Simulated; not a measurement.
# Cl₂H₂NNbO: single points with varied inputs

How do the results and run time of Cl₂H₂NNbO respond when the settings are drawn wide?

Computed with an electronic-structure code, Gaussian basis. Level: the settings change from run to run.

## 1. The relaxed structure

The geometry comes from an earlier relaxation with PBE0-D4 in a triple-zeta def2 set; it is a stationary point, not always the lowest conformer. Nb takes a core potential in def2 sets; no spin-orbit term is included.

SMILES `[NH2][Nb](=[O])([Cl])[Cl]`, 7 atoms, charge 0, spin multiplicity 1.

Atoms are counted from 1 here; the program's logs count them from 0.

Bond lengths: N1–Nb2 1.939 Å, N1–H6 1.012 Å, N1–H7 1.010 Å, Nb2–O3 1.681 Å, Nb2–Cl4 2.301 Å, Nb2–Cl5 2.301 Å. Angles: Nb2–N1–H6 123.9°, Nb2–N1–H7 125.1°, H6–N1–H7 111.0°, N1–Nb2–O3 103.7°, N1–Nb2–Cl4 110.0°, N1–Nb2–Cl5 110.0°, O3–Nb2–Cl4 110.6°, O3–Nb2–Cl5 110.6°, Cl4–Nb2–Cl5 111.6°.

Coordinates:

```xyz
7

N    -0.6224    0.4868    0.9224
Nb    0.4327   -0.3405   -0.4791
O     1.5982   -1.2125    0.3618
Cl   -0.8883   -1.7498   -1.7300
Cl    1.4170    1.2802   -1.7830
H    -1.4173    1.0885    0.7492
H    -0.4585    0.3794    1.9131
```

## 2. CAM-B3LYP/STO-3G

Options: unrestricted orbitals, D3(BJ) with three-body dispersion.

in.yaml

```yaml
crystal:
  periodic: [false, false, false]
  atoms:
    - {symbol: N, position_ang: [-0.622384, 0.486755, 0.922381]}
    - {symbol: Nb, position_ang: [0.432704, -0.340496, -0.479058]}
    - {symbol: O, position_ang: [1.598223, -1.212538, 0.361756]}
    - {symbol: Cl, position_ang: [-0.888288, -1.749799, -1.729967]}
    - {symbol: Cl, position_ang: [1.416965, 1.280239, -1.783029]}
    - {symbol: H, position_ang: [-1.417281, 1.088528, 0.749154]}
    - {symbol: H, position_ang: [-0.458541, 0.379411, 1.913064]}
basis:
  gaussian: {orbitals: STO-3G}
magnetization: {spin_polarized: true, initial_magnetization: 0}
hamiltonian: {xc: {name: CAM-B3LYP}, dispersion: d3bjatm}
output: {forces: true}
```

Launch:

```console
$ dft run in.yaml --threads 4 --pin off --events-out ev --progress --plain --max-ram 10444MiB
```

What it wrote:

```text
Functional definition: CAM-B3LYP
  name "CAM-B3LYP"
  cite "Yanai, Tew & Handy, Chem. Phys. Lett. 393, 51 (2004) doi:10.1016/j.cplett.2004.06.011"
  cite "Iikura, Tsuneda, Yanai & Hirao, J. Chem. Phys. 115, 3540 (2001) doi:10.1063/1.1383587"
  cite "Becke, Phys. Rev. A 38, 3098 (1988) doi:10.1103/PhysRevA.38.3098"
  cite "Lee, Yang & Parr, Phys. Rev. B 37, 785 (1988) doi:10.1103/PhysRevB.37.785"
  cite "Vosko, Wilk & Nusair, Can. J. Phys. 58, 1200 (1980) doi:10.1139/p80-159"
  parameter alpha = 0.19
  parameter beta = 0.46
  parameter omega = 0.33/bohr
  parameter ac = 0.81
  # Exact exchange under (alpha + beta erf(omega r))/r, Becke's under what is left of 1/r.
  exchange = (1 - alpha - beta)*b88_x + beta*b88_x_sr(omega) + alpha*exact_x + beta*exact_x_lr(omega)
  correlation = (1 - ac)*vwn5_c + ac*lyp_c
700 factors; integrals over basis functions are off by at most 1.2e-4 eV
198 factors; integrals over basis functions are off by at most 8.2e-7 eV
mean field evaluation 1: about -129461.9321 eV, gradient 3.5e1 eV
mean field evaluation 2: about -129406.6803 eV, gradient 1.2e2 eV
mean field evaluation 4: about -129469.3620 eV, gradient 4.8e0 eV
mean field evaluation 8: about -129469.4430 eV, gradient 3.5e-2 eV
mean field -129469.44296368 eV, -4757.9142713747 hartree, gradient 5.1e-5 eV, S^2 0.000000; 0 other end points of the search recorded, 0 dependent functions left out
the calculation of the forces begins
reference -129469.44306328 eV, -4757.9142750352 hartree; 46, 46 occupied and 11, 11 virtual orbitals, 700 factors
Total energy: -129469.64672665 eV, -4757.9217595260 hartree
Atom 0 at    -0.622384     0.486755     0.922381 Å, force     1.714972    -1.343586    -2.218020 eV/Å
Atom 1 at     0.432704    -0.340496    -0.479058 Å, force    -0.105732     0.090661     0.600990 eV/Å
Atom 2 at     1.598223    -1.212538     0.361756 Å, force    -0.638039     0.474599    -0.623613 eV/Å
Atom 3 at    -0.888288    -1.749799    -1.729967 Å, force     0.376458     0.287580     0.353917 eV/Å
Atom 4 at     1.416965     1.280239    -1.783029 Å, force    -0.170528    -0.431442     0.366443 eV/Å
Atom 5 at    -1.417281     1.088528     0.749154 Å, force    -1.314245     0.996632    -0.188420 eV/Å
Atom 6 at    -0.458541     0.379411     1.913064 Å, force     0.137114    -0.074445     1.708704 eV/Å
Dipole moment:    -0.269592     0.218300     0.752067 e Å
```

Run time: 1.4 s. Hardware: 4 threads of INTEL XEON PLATINUM 8581C at 2.10GHz, shared host; peak memory 0.28 GiB.

Largest force 3.109 eV/Å, dipole 3.98 D, ⟨S²⟩ 0.000.

## 3. B97/def2-TZVPD

This run has a grid of angular degree 11, high accuracy.

in.yaml: that of step 2 with these lines changed.

```diff
@@ -11,5 +11,5 @@
 basis:
-  gaussian: {orbitals: STO-3G}
-magnetization: {spin_polarized: true, initial_magnetization: 0}
-hamiltonian: {xc: {name: CAM-B3LYP}, dispersion: d3bjatm}
+  gaussian: {orbitals: def2-TZVPD, final_grid: {core_spheres: 5, valence_spheres: 4, degree: 11}}
+hamiltonian: {xc: {name: B97}}
+accuracy: high
 output: {forces: true}
```

Same command.

What it wrote:

```text
Functional definition: B97
  name "B97"
  cite "Becke, J. Chem. Phys. 107, 8554 (1997) doi:10.1063/1.475007"
  parameter cx = 0.1943
  parameter cx0 = 0.8094
  parameter cx1 = 0.5073
  parameter cx2 = 0.7481
  parameter css0 = 0.1737
  parameter css1 = 2.3487
  parameter css2 = -2.4868
  parameter cos0 = 0.9454
  parameter cos1 = 0.7471
  parameter cos2 = -4.5961
  exchange = spin_sum(e_x_unif_s*poly(b97_u_x, cx0, cx1, cx2)) + cx*exact_x
  correlation = spin_sum(e_c_pw_same_spin*poly(b97_u_same, css0, css1, css2))
      + integral(e_c_pw_opposite_spin*poly(b97_u_opposite, cos0, cos1, cos2))
3668 factors; integrals over basis functions are off by at most 3.7e-9 eV
mean field evaluation 1: about -30154.1053 eV, gradient 9.5e1 eV
mean field evaluation 2: about -29944.7792 eV, gradient 3.1e2 eV
mean field evaluation 4: about -30167.4112 eV, gradient 3.7e1 eV
mean field evaluation 8: about -30170.0534 eV, gradient 7.1e-1 eV
mean field evaluation 16: about -30170.1771 eV, gradient 1.0e-3 eV
mean field -30170.17706758 eV, -1108.7335571530 hartree, gradient 3.7e-8 eV, S^2 0.000000; 0 other end points of the search recorded, 0 dependent functions left out
the calculation of the forces begins
reference -30170.17707213 eV, -1108.7335573201 hartree; 32, 32 occupied and 195, 195 virtual orbitals, 3668 factors
Total energy: -30170.17707213 eV, -1108.7335573201 hartree
Atom 0 at    -0.622384     0.486755     0.922381 Å, force    -0.128956     0.104264     0.351192 eV/Å
Atom 1 at     0.432704    -0.340496    -0.479058 Å, force    -0.115803     0.075765    -0.687908 eV/Å
Atom 2 at     1.598223    -1.212538     0.361756 Å, force     0.433440    -0.320624     0.515509 eV/Å
Atom 3 at    -0.888288    -1.749799    -1.729967 Å, force    -0.216419    -0.182556    -0.114271 eV/Å
Atom 4 at     1.416965     1.280239    -1.783029 Å, force     0.116335     0.254733    -0.121970 eV/Å
Atom 5 at    -1.417281     1.088528     0.749154 Å, force    -0.084578     0.064739     0.021642 eV/Å
Atom 6 at    -0.458541     0.379411     1.913064 Å, force    -0.004019     0.003680     0.035806 eV/Å
Dipole moment:    -0.469465     0.364210     0.400356 e Å
```

Run time: 9 s. Hardware: 4 threads of INTEL XEON PLATINUM 8581C at 2.10GHz, shared host; peak memory 1.4 GiB.

Largest force 0.746 eV/Å, dipole 3.44 D.

## 4. wB97M-V/def2-mTZVPP

This run has multiplicity 3, the search for lower states set to full.

in.yaml: that of step 3 with these lines changed.

```diff
@@ -11,5 +11,6 @@
 basis:
-  gaussian: {orbitals: def2-TZVPD, final_grid: {core_spheres: 5, valence_spheres: 4, degree: 11}}
-hamiltonian: {xc: {name: B97}}
-accuracy: high
+  gaussian: {orbitals: def2-mTZVPP}
+magnetization: {spin_polarized: true, initial_magnetization: 2}
+hamiltonian: {xc: {name: wB97M-V}}
+scf: {lower_state_search: full}
 output: {forces: true}
```

Same command.

What it wrote:

```text
Functional definition: wB97M-V
  name "wB97M-V"
  cite "Mardirossian & Head-Gordon, J. Chem. Phys. 144, 214110 (2016) doi:10.1063/1.4952647"
  cite "Becke, J. Chem. Phys. 107, 8554 (1997) doi:10.1063/1.475007"
  cite "Vydrov & Van Voorhis, J. Chem. Phys. 133, 244103 (2010) doi:10.1063/1.3521275"
  # Of w^i u^j: cxij and so on, Table III.
  parameter omega = 0.3/bohr
  parameter cx = 0.15
  parameter cx01 = 1.007
  parameter cx10 = 0.259
  parameter css00 = 0.443
  parameter css04 = -1.437
  parameter css10 = -4.535
  parameter css20 = -3.390
  parameter css43 = 4.278
  parameter cos00 = 1.000
  parameter cos10 = 1.358
  parameter cos20 = 2.924
  parameter cos21 = -8.812
  parameter cos60 = -1.390
  parameter cos61 = 9.142
  parameter b = 6.0
  parameter c = 0.01
  gx(w, u) = 1 - cx + cx01*u + cx10*w
  gss(w, u) = css00 + css04*u^4 + css10*w + css20*w^2 + css43*w^4*u^3
  gos(w, u) = cos00 + cos10*w + (cos20 + cos21*u)*w^2 + (cos60 + cos61*u)*w^6
  exchange = spin_sum(e_x_unif_sr(omega)*gx(b97_w, b97_u_x)) + cx*exact_x_sr(omega) + exact_x_lr(omega)
  correlation = spin_sum(e_c_pw_mod_same_spin*gss(b97_w, b97_u_same))
      + integral(e_c_pw_mod_opposite_spin*gos(b97_w_opposite, b97_u_opposite)) + vv10(b, c)
1285 factors; their error is unknown
370 factors; integrals over basis functions are off by at most 1.2e-5 eV
mean field evaluation 1: about -30153.4796 eV, gradient 5.3e1 eV
mean field evaluation 2: about -30096.5128 eV, gradient 1.3e2 eV
mean field evaluation 4: about -30163.4529 eV, gradient 9.6e0 eV
mean field evaluation 8: about -30164.0431 eV, gradient 7.8e-1 eV
mean field evaluation 16: about -30164.1760 eV, gradient 3.1e-2 eV
mean field evaluation 32: about -30153.5651 eV, gradient 5.3e1 eV
mean field evaluation 64: about -30049.7493 eV, gradient 1.3e2 eV
mean field evaluation 96: about -30164.3053 eV, gradient 2.0e-3 eV
mean field evaluation 128: about -30164.0325 eV, gradient 6.6e-1 eV
mean field evaluation 160: about -30164.1841 eV, gradient 3.6e-1 eV
mean field evaluation 192: about -30164.1762 eV, gradient 1.9e-3 eV
mean field evaluation 224: about -30163.6669 eV, gradient 7.1e-2 eV
mean field evaluation 256: about -30163.7479 eV, gradient 2.7e-4 eV
mean field evaluation 288: about -30164.1762 eV, gradient 2.3e-3 eV
mean field -30164.30531188 eV, -1108.5177741113 hartree, gradient 5.5e-6 eV, S^2 2.007184; 9 other end points of the search recorded, 0 dependent functions left out
the calculation of the forces begins
reference -30164.30539715 eV, -1108.5177772446 hartree; 33, 31 occupied and 112, 114 virtual orbitals, 1285 factors
Total energy: -30164.30539715 eV, -1108.5177772446 hartree
Atom 0 at    -0.622384     0.486755     0.922381 Å, force    -3.612573     2.831466     4.741260 eV/Å
Atom 1 at     0.432704    -0.340496    -0.479058 Å, force     4.110241    -3.230981    -5.929236 eV/Å
Atom 2 at     1.598223    -1.212538     0.361756 Å, force     0.846731    -0.618411     1.473134 eV/Å
Atom 3 at    -0.888288    -1.749799    -1.729967 Å, force    -1.137524    -0.560079    -0.435526 eV/Å
Atom 4 at     1.416965     1.280239    -1.783029 Å, force     0.228777     1.235777    -0.467058 eV/Å
Atom 5 at    -1.417281     1.088528     0.749154 Å, force    -0.332532     0.255944     0.168132 eV/Å
Atom 6 at    -0.458541     0.379411     1.913064 Å, force    -0.103120     0.086284     0.449294 eV/Å
Dipole moment:    -0.885927     0.691938     1.021439 e Å
```

It took 93 s on 4 threads of INTEL XEON PLATINUM 8581C at 2.10GHz, shared host; peak memory 1.2 GiB.

Largest force 7.905 eV/Å, dipole 7.30 D, ⟨S²⟩ 2.007.

## 5. r2SCAN0/def2-mTZVP

Set apart from the defaults: atoms shaken by 0.08 Å, density fitting with def2-universal-jkfit, D3(BJ) dispersion.

in.yaml

```yaml
crystal:
  periodic: [false, false, false]
  atoms:
    - {symbol: N, position_ang: [-0.705272, 0.457124, 0.841106]}
    - {symbol: Nb, position_ang: [0.454789, -0.381601, -0.512588]}
    - {symbol: O, position_ang: [1.589252, -1.384688, 0.229160]}
    - {symbol: Cl, position_ang: [-0.835550, -1.639140, -1.673412]}
    - {symbol: Cl, position_ang: [1.522049, 1.325525, -1.810702]}
    - {symbol: H, position_ang: [-1.356609, 1.076837, 0.832115]}
    - {symbol: H, position_ang: [-0.374219, 0.356876, 2.028542]}
basis:
  gaussian: {orbitals: def2-mTZVP, fitting: {mean_field: def2-universal-jkfit}}
hamiltonian: {xc: {name: r2SCAN0}, dispersion: d3bj}
```

The command is unchanged.

What it wrote:

```text
Warning: the engine holds no damping parameters fitted to this dispersion correction and functional, so the run takes those fitted to r2scan0 beside the three-body term, which d3bj leaves out (hamiltonian.dispersion, under Limitations)
Functional definition: r2SCAN0
  name "r2SCAN0"
  cite "Bursch, Neugebauer, Ehlert & Grimme, J. Chem. Phys. 156, 134105 (2022) doi:10.1063/5.0086040"
  cite "Furness, Kaplan, Ning, Perdew & Sun, J. Phys. Chem. Lett. 11, 8208 (2020) doi:10.1021/acs.jpclett.0c02405"
  cite "Furness, Kaplan, Ning, Perdew & Sun, J. Phys. Chem. Lett. 11, 9248 (2020) doi:10.1021/acs.jpclett.0c03077"
  parent r2scan
  parameter a = 0.25
  parameter k0 = 0.174
  parameter k1 = 0.065
  parameter a1 = 4.9479
  exchange = (1 - a)*r2scan_x(k0 = k0, k1 = k1, a1 = a1) + a*exact_x
  correlation = r2scan_c
701 factors; integrals over basis functions are off by at most 9.3e-1 eV
mean field evaluation 1: about -30152.9901 eV, gradient 8.8e1 eV
mean field evaluation 2: about -29986.5978 eV, gradient 2.9e2 eV
mean field evaluation 4: about -30165.5982 eV, gradient 2.9e1 eV
mean field evaluation 8: about -30167.2832 eV, gradient 2.8e-1 eV
mean field evaluation 16: about -30167.2809 eV, gradient 8.3e-5 eV
mean field -30167.28085696 eV, -1108.6271233758 hartree, gradient 2.8e-5 eV, S^2 0.000000; 0 other end points of the search recorded, 0 dependent functions left out
reference -30167.28087398 eV, -1108.6271240012 hartree; 32, 32 occupied and 94, 94 virtual orbitals, 701 factors
Total energy: -30167.35497125 eV, -1108.6298470259 hartree
```

Wall time 1.7 s (4 threads of INTEL XEON PLATINUM 8581C at 2.10GHz, shared host); peak memory 0.28 GiB.

(Part 1 of 2 ends here.)

Hardware for the timed runs behind this: 4 threads of Intel Xeon Platinum 8581C. The machines were shared, and the program was a development build.
